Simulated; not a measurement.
# H6PtC2: what a guessed cell relaxes into, part 3 of 3

Where does this trial cell of H6PtC2 go when cell and atoms are let free?

DFT PBE, scalar-relativistic, plane waves, PAW. The steps go on from the part before.

**6. A further run, with the input changed**

File input.yaml:

```yaml
crystal:
  lattice:
    - [0.0, 2.9365260498, 2.9365260498]
    - [2.9365260498, 0.0, 2.9365260498]
    - [2.9365260498, 2.9365260498, 0.0]
  atoms:
    - { symbol: H, position: [0.3089587804, 0.3089587804, 0.6910412196] }
    - { symbol: H, position: [0.6910412196, 0.3089587804, 0.6910412196] }
    - { symbol: H, position: [0.3089587804, 0.6910412196, 0.6910412196] }
    - { symbol: H, position: [0.6910412196, 0.6910412196, 0.3089587804] }
    - { symbol: H, position: [0.3089587804, 0.6910412196, 0.3089587804] }
    - { symbol: H, position: [0.6910412196, 0.3089587804, 0.3089587804] }
    - { symbol: Pt, position: [0.0, 0.0, 0.0] }
    - { symbol: C, position: [0.75, 0.75, 0.75] }
    - { symbol: C, position: [0.25, 0.25, 0.25] }
basis:
  ecutwfc: "51.4 Ry"
kpoints:
  mp_grid: { grid: [12, 12, 12] }
hamiltonian:
  xc: pbe
scf:
  occupations: { method: gaussian, width: 0.1 }
output:
  forces: true
  eigenvalues: true
  stress: true
total_charge: 1
```

Command:

```console
$ dft run input.yaml --threads 1 --pin off --max-ram 2560MiB --backend cpu --events-out ev --progress --plain --runs-dir out
```

What it wrote, shortened:

```text
Warning: RAYON_NUM_THREADS=1 ignored (pool sized by the plan → 1); use --threads N
[...]
Pseudopotentials: kind: paw
Pseudopotential: H, paw, valence charge 1, recommended cutoff 420 eV (normal), H.paw
Pseudopotential: Pt, paw, valence charge 18, recommended cutoff 420 eV (normal), Pt.paw
Pseudopotential: C, paw, valence charge 4, recommended cutoff 420 eV (normal), C.paw
Functional definition: PBE
[...]
Crystal: 9 atoms, lattice volume = 50.644 Å³
[...]
  atom   5  H     -0.00000000    -0.32579226    -0.00000000
  atom   6  H     -0.32579226     0.00000000     0.00000000
  atom   7  Pt    -0.00000000     0.00000000     0.00000000
  atom   8  C      0.00000000     0.00000000     0.00000000
[...]
--- Stress (GPa, compression-positive) ---
       -0.498940      -0.000000      -0.000000
       -0.000000      -0.498940       0.000000
        0.000000      -0.000000      -0.498940
  P = ⅓ Tr σ = -0.4989 GPa (-4.989 kbar)
--- Band table (eV; the first three rows and the last of 72) ---
[... band rows left out ...]
[...]
```

Run time: 15 s. Hardware: 1 thread of Intel Xeon at 2.70GHz, shared host; peak memory 0.47 GiB.

**7. A look at that input**

The run converged and reported no error. That alone doesn't make the input a sound one.

The suspect setting: total_charge is 1. With this charge the calculation describes a differently charged system.

The way back: delete total_charge (the default then holds).

```tsv
run	ending	energy change	pressure (GPa)	gap (eV)	force (eV/Å)	cycles	time
step 5	converged	-	0.0	0.00	0.00	-	28 s
altered	converged	not comparable	-0.5	0.00	0.33	9	15 s
```

A change of charge puts the total energy on another scale; the pressure goes from 0.0 to -0.5 GPa and the largest force goes from 0.00 to 0.33 eV/Å. The cutoff changed too.

**8. Results**

This closing draws on all 3 parts. Changes of volume or cell count from the first structure of part 1.

| quantity | value |
| --- | --- |
| symmetry at the end (tolerance 0.05 Å) | space group Fm-3m (No. 225) |
| conventional cell | a = 5.873 Å, b = 5.873 Å, c = 5.873 Å, α = 90.00°, β = 90.00°, γ = 90.00° |
| volume | 5.63 Å³/atom |
| energy over the elements (uncorrected; H, N, O, F and Cl as molecules) | +1.64 eV/atom |
| gap on the mesh | none (metal) |

In words: The space group Fm-3m (No. 225) is kept, and the volume per atom shrinks by 38.6 % from the first guess. The formation energy is positive, so the separate elements lie lower. No finished test with a distortion of lower symmetry is shown, so the end may be a saddle point. The runs treat Pt without spin-orbit coupling.

In a charged cell the pressure and stress hold a term of the neutralising background, so they aren't those of the solid.
